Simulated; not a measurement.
# Pt3Pb: response to strain

Pt3Pb is deformed so: equal xx and yy strain of +2 %. What stress and forces result, by LAPW, PAW and all-electron datasets made for the crystal?

Method: DFT LDA, scalar-relativistic.

## Step 1: Starting point

Symmetry: Pm-3m, No. 221, cubic system. Conventional cell: a = 4.058 Å, b = 4.058 Å, c = 4.058 Å, α = 90.00°, β = 90.00°, γ = 90.00°. Around Pt (site symmetry 4/mmm) lie 8 Pt at 2.87 Å and 4 Pb at 2.87 Å. Pb (site symmetry m-3m) is surrounded by 12 Pt at 2.87 Å.

Structure file:

```
Pt Pb
1.0
     4.05800    0.00000    0.00000
     0.00000    4.05800    0.00000
     0.00000    0.00000    4.05800
Pt Pb
3 1
Direct
  0.00000 0.50000 0.50000
  0.50000 0.00000 0.50000
  0.50000 0.50000 0.00000
  0.00000 0.00000 0.00000
```

Atoms are numbered in the order of the input: Pt1, Pt2, Pt3, Pb4.

## Step 2: The deformed structure

Space group Pm-3m before, P4/mmm after.

## Step 3: LAPW, all electrons

The input, input.yaml:

```yaml
crystal:
  lattice:
    - [4.13916, 0.0, 0.0]
    - [0.0, 4.13916, 0.0]
    - [0.0, 0.0, 4.058]
  atoms:
    - { symbol: Pt, position: [0.0, 0.5, 0.5] }
    - { symbol: Pt, position: [0.5, 0.0, 0.5] }
    - { symbol: Pt, position: [0.5, 0.5, 0.0] }
    - { symbol: Pb, position: [0.0, 0.0, 0.0] }
kpoints:
  mp_grid: { grid: [9, 9, 9] }
  band_path:
    path:
      - [0.0, 0.0, 0.0]
      - [0.0, 0.5, 0.0]
      - [0.5, 0.5, 0.0]
      - [0.0, 0.0, 0.0]
      - [0.0, 0.0, 0.5]
      - [0.0, 0.5, 0.5]
      - [0.5, 0.5, 0.5]
      - [0.0, 0.0, 0.5]
      - [0.0, 0.5, 0.0]
    npoints: 5
scf:
  occupations: { method: fermi_dirac, width: 0.03 }
hamiltonian:
  xc: lda
  pseudopotentials: { kind: all_electron, lapw: { basis_error: 0.001 } }
output:
  forces: true
  stress: true
  eigenvalues: true
```

On the command line:

```sh
> dft run input.yaml --threads 1 --pin off --max-ram 4096MiB --backend cpu --events-out ev --progress --plain --runs-dir out
```

Output:

```text
LAPW: plane waves up to 8.024 Å⁻¹, error target 1.0e-3 eV per atom; small_component_spin mean_spin; Pt in spheres of 1.445 Å, 42 of its electrons in bands, Dirac shells []; Pb in spheres of 1.453 Å, 36 of its electrons in bands, Dirac shells []
Engine: dft
Pseudopotentials: kind: all_electron
Pseudopotential: Pt, LAPW, valence charge 42, Koelling and Harmon's equation, gaussian nucleus
Pseudopotential: Pb, LAPW, valence charge 36, Koelling and Harmon's equation, gaussian nucleus
Functional definition: SPW92
  exchange = slater_x
  correlation = pw_c
Crystal: 4 atoms, lattice volume = 69.524 Å³
Basis set: ecut = 245.33394374877537 eV, 611 PW (Γ), exchange–correlation at level 2
Bands: 98, of which v1, the nominal top of the filled ones, is band 81 counted from 1 (80 counted from 0)
Symmetry: 16 space group operations
Space group: P4/mmm (ITA 123), of the structure as read, at distance tolerance 4.1e-5 Å
k-points: 75 of 729
Non-local potential: Pt, projectors of the file, none
Non-local potential: Pb, projectors of the file, none
Initial density: superposition of atomic densities (chi_scale 0.1, normalization cell, long waves kept (reshape's long-wave potential 0.00 eV rms))
Initial wavefunctions: plane waves of lowest kinetic energy (no species holds an atomic orbital)
Functional: x = slater, c = lda
iter 1 solved again at ethr=9.17e-5 eV; its pass at ethr=1.00e-1 eV (dr2=1.48e-1 eV) is discarded
SCF iter   1: F=—  HF=-2069802.241636 eV  |F-HF|=—  |Δ(HF+E_count)|=         —  Δρ=2.03e-2  dr2=1.49e-1  ethr=9.17e-5  ⟨swp⟩=3.0  Hψ=45709  notcnv=0
preconditioner: auto → LDOS  [metal: Δε(μ)=0.025 eV  Ē_g=16.292 eV  σ=0.030 eV  W_gap=0.20  n_scr=32 (ndim 8)  ℏωp=29.5 eV  f_vac=0.011  D(μ)=1.90/eV (n_scr^D=18)  β→1.0]
SCF iter   2: F=—  HF=-2069802.729274 eV  |F-HF|=—  |Δ(HF+E_count)|=   4.88e-1  Δρ=1.63e-2  dr2=1.95e-1  ethr=9.17e-5  ⟨swp⟩=3.0  Hψ=24360  notcnv=0
preconditioner: auto → Resta (q_TF=auto, 3.141 Å⁻¹)  ε∞=4.0  [insulator: Δε(μ)=0.117 eV  Ē_g=16.976 eV  σ=0.030 eV  W_gap=0.59  n_scr=32 (ndim 8)  ℏωp=29.5 eV  f_vac=0.004  D(μ)=0.61/eV (n_scr^D=0)  ε∞_Penn≈4.0  β→0.5]
iter 3 solved again at ethr=8.08e-6 eV; its pass at ethr=9.17e-5 eV (dr2=1.31e-2 eV) is discarded
SCF iter   3: F=—  HF=-2069801.415024 eV  |F-HF|=—  |Δ(HF+E_count)|=    1.31e0  Δρ=3.25e-3  dr2=1.31e-2  ethr=8.08e-6  ⟨swp⟩=2.0  Hψ=37541  notcnv=0
SCF iter   4: F=—  HF=-2069801.399538 eV  |F-HF|=—  |Δ(HF+E_count)|=         —  Δρ=1.48e-3  dr2=1.86e-3  ethr=8.08e-6  ⟨swp⟩=2.0  Hψ=21385  notcnv=0
the basis was enlarged: its passes take 967.9 KiB over the memory plan, 1 of 1 planned eigensolver slots
SCF iter   5: F=—  HF=-2069801.399516 eV  |F-HF|=—  |Δ(HF+E_count)|=   2.20e-5  Δρ=8.01e-4  dr2=8.51e-4  ethr=1.15e-6  ⟨swp⟩=2.0  Hψ=21384  notcnv=0
SCF iter   6: F=—  HF=-2069801.399325 eV  |F-HF|=—  |Δ(HF+E_count)|=   1.91e-4  Δρ=5.29e-4  dr2=3.17e-4  ethr=5.25e-7  ⟨swp⟩=2.0  Hψ=21384  notcnv=0
SCF iter   7: F=—  HF=-2069801.399254 eV  |F-HF|=—  |Δ(HF+E_count)|=   7.11e-5  Δρ=2.11e-4  dr2=5.03e-5  ethr=1.95e-7  ⟨swp⟩=2.0  Hψ=21384  notcnv=0
SCF iter   8: F=—  HF=-2069801.399236 eV  |F-HF|=—  |Δ(HF+E_count)|=   1.76e-5  Δρ=8.23e-5  dr2=6.27e-6  ethr=3.11e-8  ⟨swp⟩=2.0  Hψ=21384  notcnv=0
SCF iter   9: F=—  HF=-2069801.399235 eV  |F-HF|=—  |Δ(HF+E_count)|=   6.88e-7  Δρ=1.88e-5  dr2=3.33e-7  ethr=3.87e-9  ⟨swp⟩=2.0  Hψ=21384  notcnv=0
SCF iter  10: F=-2069801.399235 eV  HF=-2069801.399235 eV  |F-HF|=1.00e-8  |Δ(HF+E_count)|=   1.92e-7  Δρ=4.37e-6  dr2=1.48e-8  ethr=2.06e-10  ⟨swp⟩=2.0  Hψ=21384  notcnv=0
SCF 1 converged in 10 iterations: F = -2069801.399235 eV  dr2 = 1.48e-8
NSCF: frozen V_eff on 41 k-points
SCF converged after 10 iterations
Free energy (F): -2069801.399235 eV
Harris-Foulkes:  -2069801.399235 eV  (|F-HF|=1.00e-8)
Internal energy: -2069801.396477 eV  (E = F + TS)
E sigma→0 (E₀):  -2069801.397856 eV
Entropy (-TS):   -0.002758 eV (-0.690 meV/atom)
Fermi energy:    25.418928 eV
--- Per-component energies (eV) ---
  E_band       = -12165.370234
  E_kinetic    = 2359664.450780
  E_xc         = -38517.422994
  E_electrostatic = -4390948.424263  (all electrons and nuclei)
  E_smearing   = -0.002758  (= −TS)
  E_closure    = 0.000000  (closes the sum)
  E_atoms      = -2069774.313984  (free atoms, spherical and without spin; not in F)
  Σ components = -2069801.399235   (vs F -2069801.399235, Δ=0.00e0)
  Basis errors (estimates in eV, not in F): energy 2.3e-4 per atom: plane waves 2.0e-4 (9.9e-5 summed), levels above the bands 9.9e-241, relativity 1.3e-8, radial functions 3.9e-5, core shells 4.4e-7; eigenvalues (radial functions only) 5.7e-6; not estimated: angular momenta, meshes, grids; target (lapw.basis_error) 1.0e-3; muffin-tin radii Pt 1.445 Å, Pb 1.453 Å
--- Forces (eV/Å), atoms counted from 1 ---
  atom   1  Pt     0.00000000     0.00000000     0.00000000
  atom   2  Pt    -0.00000000    -0.00000000     0.00000000
  atom   3  Pt     0.00000000     0.00000000     0.00000000
  atom   4  Pb     0.00000000     0.00000000     0.00000000
  max |Σ_I F_I| component: 1.97e-31 eV/Å
--- Stress (GPa, compression-positive) ---
      -10.493172       0.000000       0.000000
        0.000000     -10.493172       0.000000
        0.000000       0.000000      -9.191693
  P = ⅓ Tr σ = -10.0593 GPa (-100.593 kbar)
--- Band table (eV; the first three rows and the last of 75) ---
  k-point 0: bands = ["-277.1898", "-277.1898", "-277.1887", "-277.1887", "-277.1808", "-277.1808", "-277.1766", "-277.1766", "-277.1663", "-277.1596", "-277.1564", "-277.1564", "-277.1306", "-277.1306", "-277.1037", "-114.3478", "-103.4553", "-103.4553", "-103.4545", "-103.4543", "-103.4540", "-103.4540", "-103.4532", "-72.8260", "-72.8142", "-72.7902", "-56.0590", "-56.0578", "-56.0578", "-41.4056", "-41.4056", "-41.4055", "-41.4048", "-41.4007", "-41.4005", "-41.4005", "-41.4004", "-41.3851", "-41.3806", "-41.3733", "-41.3733", "-41.3720", "-41.3717", "-41.3687", "-41.3687", "-41.3522", "-41.3522", "-41.3454", "-41.3454", "-41.3259", "-27.0570", "-27.0570", "-27.0554", "-26.9651", "-26.9525", "-26.9525", "-26.8602", "-26.8602", "-26.8476", "8.2680", "8.2739", "8.3140", "8.3140", "8.3269", "13.3519", "18.8862", "20.4555", "20.4555", "20.4641", "20.4674", "20.5266", "23.1715", "23.1715", "23.2500", "24.2371", "24.3895", "24.4335", "24.4335", "24.7280", "25.0272", "25.4014", "25.5443", "25.5443", "26.6501", "31.0217", "31.3923", "33.0512", "33.0512", "33.2345", "34.7331", "34.7331", "34.9584", "38.6005", "40.9501", "41.3304", "41.8426", "42.4373", "42.4373"]
  k-point 1: bands = ["-277.1898", "-277.1898", "-277.1887", "-277.1887", "-277.1808", "-277.1808", "-277.1766", "-277.1766", "-277.1663", "-277.1596", "-277.1564", "-277.1564", "-277.1306", "-277.1306", "-277.1037", "-114.3478", "-103.4553", "-103.4553", "-103.4545", "-103.4543", "-103.4540", "-103.4540", "-103.4532", "-72.8258", "-72.8142", "-72.7904", "-56.0590", "-56.0578", "-56.0578", "-41.4056", "-41.4056", "-41.4054", "-41.4048", "-41.4007", "-41.4005", "-41.4005", "-41.4004", "-41.3851", "-41.3806", "-41.3733", "-41.3733", "-41.3720", "-41.3717", "-41.3687", "-41.3687", "-41.3522", "-41.3522", "-41.3454", "-41.3454", "-41.3259", "-27.0539", "-27.0539", "-27.0504", "-26.9654", "-26.9523", "-26.9523", "-26.8635", "-26.8635", "-26.8533", "8.2789", "8.2811", "8.3179", "8.3179", "8.3280", "13.4792", "18.9660", "20.4005", "20.4869", "20.4869", "20.4914", "20.5708", "22.8450", "22.8450", "23.1966", "23.7979", "24.2288", "24.3861", "24.4544", "24.4544", "24.9139", "25.4018", "25.8687", "25.8687", "27.1969", "30.9591", "31.4084", "33.1716", "33.1716", "33.7231", "34.5632", "34.7186", "34.7186", "38.7586", "40.9234", "42.1215", "42.1388", "42.3277", "42.3277"]
  k-point 2: bands = ["-277.1898", "-277.1898", "-277.1887", "-277.1887", "-277.1808", "-277.1808", "-277.1766", "-277.1766", "-277.1663", "-277.1596", "-277.1564", "-277.1564", "-277.1306", "-277.1306", "-277.1037", "-114.3478", "-103.4553", "-103.4553", "-103.4545", "-103.4543", "-103.4540", "-103.4540", "-103.4532", "-72.8253", "-72.8142", "-72.7909", "-56.0590", "-56.0578", "-56.0578", "-41.4056", "-41.4056", "-41.4054", "-41.4048", "-41.4007", "-41.4005", "-41.4005", "-41.4004", "-41.3850", "-41.3806", "-41.3733", "-41.3733", "-41.3720", "-41.3717", "-41.3687", "-41.3687", "-41.3522", "-41.3522", "-41.3454", "-41.3454", "-41.3259", "-27.0456", "-27.0456", "-27.0361", "-26.9660", "-26.9518", "-26.9518", "-26.8726", "-26.8726", "-26.8692", "8.2915", "8.3143", "8.3278", "8.3278", "8.3307", "13.8490", "19.0845", "20.0034", "20.5560", "20.5572", "20.5572", "20.8797", "22.3835", "22.3835", "22.8558", "23.0587", "24.0787", "24.1237", "24.1237", "24.1809", "24.6053", "25.4029", "26.8163", "26.8163", "27.1843", "30.7949", "32.2055", "32.9921", "32.9921", "33.8338", "34.7535", "35.1598", "35.1598", "39.1957", "40.5579", "41.5950", "41.9222", "41.9222", "42.6177"]
  k-point 74: bands = ["-277.1898", "-277.1898", "-277.1887", "-277.1887", "-277.1808", "-277.1808", "-277.1766", "-277.1766", "-277.1663", "-277.1596", "-277.1564", "-277.1564", "-277.1306", "-277.1306", "-277.1037", "-114.3478", "-103.4553", "-103.4553", "-103.4545", "-103.4543", "-103.4540", "-103.4540", "-103.4532", "-72.8193", "-72.8190", "-72.7921", "-56.0591", "-56.0579", "-56.0579", "-41.4061", "-41.4052", "-41.4051", "-41.4050", "-41.4007", "-41.4005", "-41.4005", "-41.4003", "-41.3850", "-41.3806", "-41.3734", "-41.3734", "-41.3719", "-41.3719", "-41.3694", "-41.3680", "-41.3525", "-41.3519", "-41.3454", "-41.3454", "-41.3259", "-27.0878", "-27.0548", "-27.0479", "-27.0475", "-26.9083", "-26.8820", "-26.8817", "-26.8691", "-26.8398", "8.2729", "8.2731", "8.2893", "8.4088", "8.4200", "15.4048", "19.6380", "19.8308", "19.8427", "21.7628", "21.8140", "21.9237", "21.9557", "22.1875", "22.2038", "23.2898", "23.2966", "23.3230", "23.6913", "23.7709", "24.6856", "25.0927", "25.1426", "25.2026", "25.5569", "28.7132", "28.7905", "29.3155", "37.4841", "37.5308", "37.8670", "38.6495", "39.1513", "39.3769", "39.4684", "40.7162", "41.0667", "41.0691", "42.2265"]
```

Wall time 4.3 min (1 thread of Arm Neoverse V1, shared host); peak memory 1.2 GiB.

Read from it: pressure -10.06 GPa; no gap.

## Step 4: Frozen-core PAW

The input, input.yaml:

```yaml
crystal:
  lattice:
    - [4.13916, 0.0, 0.0]
    - [0.0, 4.13916, 0.0]
    - [0.0, 0.0, 4.058]
  atoms:
    - { symbol: Pt, position: [0.0, 0.5, 0.5] }
    - { symbol: Pt, position: [0.5, 0.0, 0.5] }
    - { symbol: Pt, position: [0.5, 0.5, 0.0] }
    - { symbol: Pb, position: [0.0, 0.0, 0.0] }
kpoints:
  mp_grid: { grid: [9, 9, 9] }
scf:
  occupations: { method: fermi_dirac, width: 0.03 }
hamiltonian:
  xc: lda
  pseudopotentials: { kind: paw }
output:
  forces: true
  stress: true
  eigenvalues: true
  efg: { contact_densities: true }
```

On the command line:

```sh
> dft run input.yaml --threads 1 --pin off --max-ram 4096MiB --backend cpu --events-out ev --progress --plain --runs-dir out
```

Output:

```text
Pt, Pb: output.efg is read without spin–orbit coupling, which moves field gradients at and beside such atoms by some per cent and up to a factor of two; PAW files take it under magnetization.noncollinear and magnetization.spin_orbit
[... 1 set-up line as earlier in the session ...]
Pseudopotentials: kind: paw
Pseudopotential: Pt, paw, valence charge 18, recommended cutoff 420 eV (normal)
Pseudopotential: Pb, paw, valence charge 14, recommended cutoff 420 eV (normal)
[... 3 set-up lines as earlier in the session ...]
Crystal: 4 atoms, lattice volume = 69.524 Å³
Basis set: ecut = 420 eV, 1357 PW (Γ)
Bands: 41, of which v1, the nominal top of the filled ones, is band 34 counted from 1 (33 counted from 0)
[... 2 set-up lines as earlier in the session ...]
k-points: 75 of 729
Non-local potential: Pt, projectors of the file, l = 0: 3, l = 1: 2, l = 2: 2, l = 3: 1
Non-local potential: Pb, projectors of the file, l = 0: 2, l = 1: 2, l = 2: 2, l = 3: 2
PAW form: soft (Blöchl's): semilocal exchange-correlation on the pseudo side does not see the compensation charge
PAW frozen core: Pt, regenerated for the run's functional, and the local potential with it (the file was generated under x = pbe(κ = 0.804, μ = 0.2195149727645171), c = pbe(β = 0.06672455060314922))
PAW frozen core: Pb, regenerated for the run's functional, and the local potential with it (the file was generated under x = pbe(κ = 0.804, μ = 0.2195149727645171), c = pbe(β = 0.06672455060314922))
PAW one-centre angular grid: Pt, 590 points (default); XC on 64 Gauss nodes
PAW one-centre angular grid: Pb, 590 points (default); XC on 64 Gauss nodes
Initial density: superposition of atomic densities (neutral atoms: chi_scale 0, normalization atom), corrected by the library's trained network
Initial wavefunctions: pseudopotential atomic-orbital guess
[... 1 set-up line as earlier in the session ...]
SCF iter   1: F=—  HF=-48337.515664 eV  |F-HF|=—  |Δ(HF+E_count)|=         —  Δρ=6.32e-3  dr2=8.16e-3  ethr=1.77e-3  ⟨swp⟩=6.6  Hψ=11835  notcnv=0  defer=8
preconditioner: auto → Kerker (q_TF=auto, 2.718 Å⁻¹)  [metal: Δε(μ)=0.018 eV  Ē_g=11.252 eV  σ=0.030 eV  W_gap=0.15  n_scr=26 (ndim 8)  ℏωp=29.5 eV  f_vac=0.000  D(μ)=0.83/eV (n_scr^D=0)]
SCF iter   2: F=—  HF=-48337.515278 eV  |F-HF|=—  |Δ(HF+E_count)|=   3.86e-4  Δρ=3.40e-3  dr2=2.39e-3  ethr=1.20e-5  ⟨swp⟩=2.2  Hψ=5456  notcnv=0  defer=82
SCF iter   3: F=—  HF=-48337.514642 eV  |F-HF|=—  |Δ(HF+E_count)|=   6.36e-4  Δρ=2.24e-4  dr2=3.16e-5  ethr=3.52e-6  ⟨swp⟩=2.3  Hψ=4179  notcnv=0  defer=82
SCF iter   4: F=—  HF=-48337.514656 eV  |F-HF|=—  |Δ(HF+E_count)|=   1.41e-5  Δρ=6.32e-5  dr2=4.42e-6  ethr=4.65e-8  ⟨swp⟩=2.1  Hψ=4847  notcnv=0  defer=82
SCF iter   5: F=—  HF=-48337.514655 eV  |F-HF|=—  |Δ(HF+E_count)|=   1.11e-6  Δρ=1.86e-5  dr2=6.56e-7  ethr=6.50e-9  ⟨swp⟩=2.0  Hψ=3464  notcnv=0  defer=82
SCF iter   6: F=-48337.514655 eV  HF=-48337.514655 eV  |F-HF|=2.30e-8  |Δ(HF+E_count)|=   2.23e-7  Δρ=5.37e-6  dr2=3.37e-8  ethr=1.47e-10  ⟨swp⟩=9.5  Hψ=13871  notcnv=0
SCF 1 converged in 6 iterations: F = -48337.514655 eV  dr2 = 3.37e-8
SCF converged after 6 iterations
Free energy (F): -48337.514655 eV
Harris-Foulkes:  -48337.514655 eV  (|F-HF|=2.30e-8)
Internal energy: -48337.511894 eV  (E = F + TS)
E sigma→0 (E₀):  -48337.513274 eV
Entropy (-TS):   -0.002761 eV (-0.690 meV/atom)
Fermi energy:    19.788951 eV
--- Per-component energies (eV) ---
  E_band       = -482.217208
  E_kinetic    = 2209.756855
  E_local      = -5718.864721  (includes V_loc(G=0)·N_el)
  E_nonlocal   = 979.364611
  E_hartree    = 2159.705347
  E_xc         = -998.429853
  E_vxc        = -1039.733735  (∫ρ·V_xc dr)
  E_paw        = -37642.776176  (= ΣΔE_a)
  E_vpaw       = -1232.149126  (= ΣTr[D̂ρ^β])
  E_aug_tail   = 0.000590  (compensation charges beyond the density's cutoff)
  E_ewald      = -9327.582441
  E_core_change = 1.313895  (= ΣΔE_core)
  E_smearing   = -0.002761  (= −TS)
  E_closure    = -0.000000  (closes the sum)
  Σ components = -48337.514655   (vs F -48337.514655, Δ=0.00e0)
--- Forces (eV/Å), atoms counted from 1 ---
  atom   1  Pt     0.00000000     0.00000000     0.00000000
  atom   2  Pt     0.00000000    -0.00000000     0.00000000
  atom   3  Pt     0.00000000     0.00000000     0.00000000
  atom   4  Pb     0.00000000    -0.00000000     0.00000000
  max |Σ_I F_I| component: 1.90e-28 eV/Å
--- Stress (GPa, compression-positive) ---
      -10.501302       0.000000       0.000000
        0.000000     -10.501302       0.000000
        0.000000       0.000000      -9.200469
  P = ⅓ Tr σ = -10.0677 GPa (-100.677 kbar)
--- PAW observables at the nuclei: V_zz in 10²¹ V/m², potentials from the cell's mean, atoms counted from 1 ---
  atom   1  Pt V_zz =   -14.225474   η = 0.0970   by run symmetry: allowed
            electrostatic potential = -16126.456013 V   contact ρ = 12038461.621861 e/Å³
  atom   2  Pt V_zz =   -14.225474   η = 0.0970   by run symmetry: allowed
            electrostatic potential = -16126.456013 V   contact ρ = 12038461.621861 e/Å³
  atom   3  Pt V_zz =   -14.605234   η = 0.0000   by run symmetry: allowed
            electrostatic potential = -16126.476289 V   contact ρ = 12038459.608864 e/Å³
  atom   4  Pb V_zz =    -1.342654   η = 0.0000   by run symmetry: allowed
            electrostatic potential = -17491.920179 V   contact ρ = 16468563.232393 e/Å³
--- Band table (eV; the first three rows and the last of 75) ---
  k-point 0: bands = ["-78.4739", "-78.4621", "-78.4383", "-32.6996", "-32.6996", "-32.6984", "-32.6093", "-32.5967", "-32.5967", "-32.5023", "-32.5023", "-32.4895", "2.6418", "2.6480", "2.6883", "2.6883", "2.7014", "7.7247", "13.2605", "14.8276", "14.8276", "14.8360", "14.8396", "14.8984", "17.5411", "17.5411", "17.6197", "18.6088", "18.7612", "18.8073", "18.8073", "19.1019", "19.3961", "19.7714", "19.9141", "19.9141", "21.0164", "25.3934", "25.7640", "27.4291", "27.4291"]
  k-point 1: bands = ["-78.4737", "-78.4621", "-78.4385", "-32.6965", "-32.6965", "-32.6934", "-32.6096", "-32.5965", "-32.5965", "-32.5056", "-32.5056", "-32.4951", "2.6530", "2.6550", "2.6922", "2.6922", "2.7025", "7.8519", "13.3402", "14.7725", "14.8591", "14.8591", "14.8636", "14.9427", "17.2154", "17.2154", "17.5664", "18.1703", "18.6006", "18.7581", "18.8264", "18.8264", "19.2829", "19.7718", "20.2398", "20.2398", "21.5646", "25.3312", "25.7818", "27.5489", "27.5489"]
  k-point 2: bands = ["-78.4731", "-78.4621", "-78.4390", "-32.6882", "-32.6882", "-32.6792", "-32.6102", "-32.5960", "-32.5960", "-32.5146", "-32.5146", "-32.5109", "2.6656", "2.6882", "2.7021", "2.7021", "2.7052", "8.2217", "13.4584", "14.3759", "14.9283", "14.9293", "14.9293", "15.2515", "16.7546", "16.7546", "17.2276", "17.4288", "18.4510", "18.4948", "18.4948", "18.5528", "18.9748", "19.7729", "21.1883", "21.1883", "21.5539", "25.1679", "26.5788", "27.3677", "27.3677"]
  k-point 74: bands = ["-78.4672", "-78.4669", "-78.4402", "-32.7279", "-32.6990", "-32.6920", "-32.6917", "-32.5527", "-32.5264", "-32.5261", "-32.5095", "-32.4805", "2.6471", "2.6473", "2.6637", "2.7829", "2.7938", "9.7777", "14.0112", "14.2039", "14.2158", "16.1335", "16.1850", "16.2960", "16.3261", "16.5599", "16.5760", "17.6618", "17.6688", "17.6954", "18.0609", "18.1404", "19.0594", "19.4622", "19.5124", "19.5722", "19.9239", "23.0849", "23.1622", "23.6876", "31.8627"]
```

Run time: 14 s. Hardware: 1 thread of Arm Neoverse V1, shared host; peak memory 0.49 GiB.

In short: pressure -10.07 GPa; no gap; Vzz Pt1 -14.23 (η = 0.10), Pt3 -14.61 (η = 0.00), Pb4 -1.34 (η = 0.00) (10²¹ V/m²).

(Part 1 of 2 ends here.)
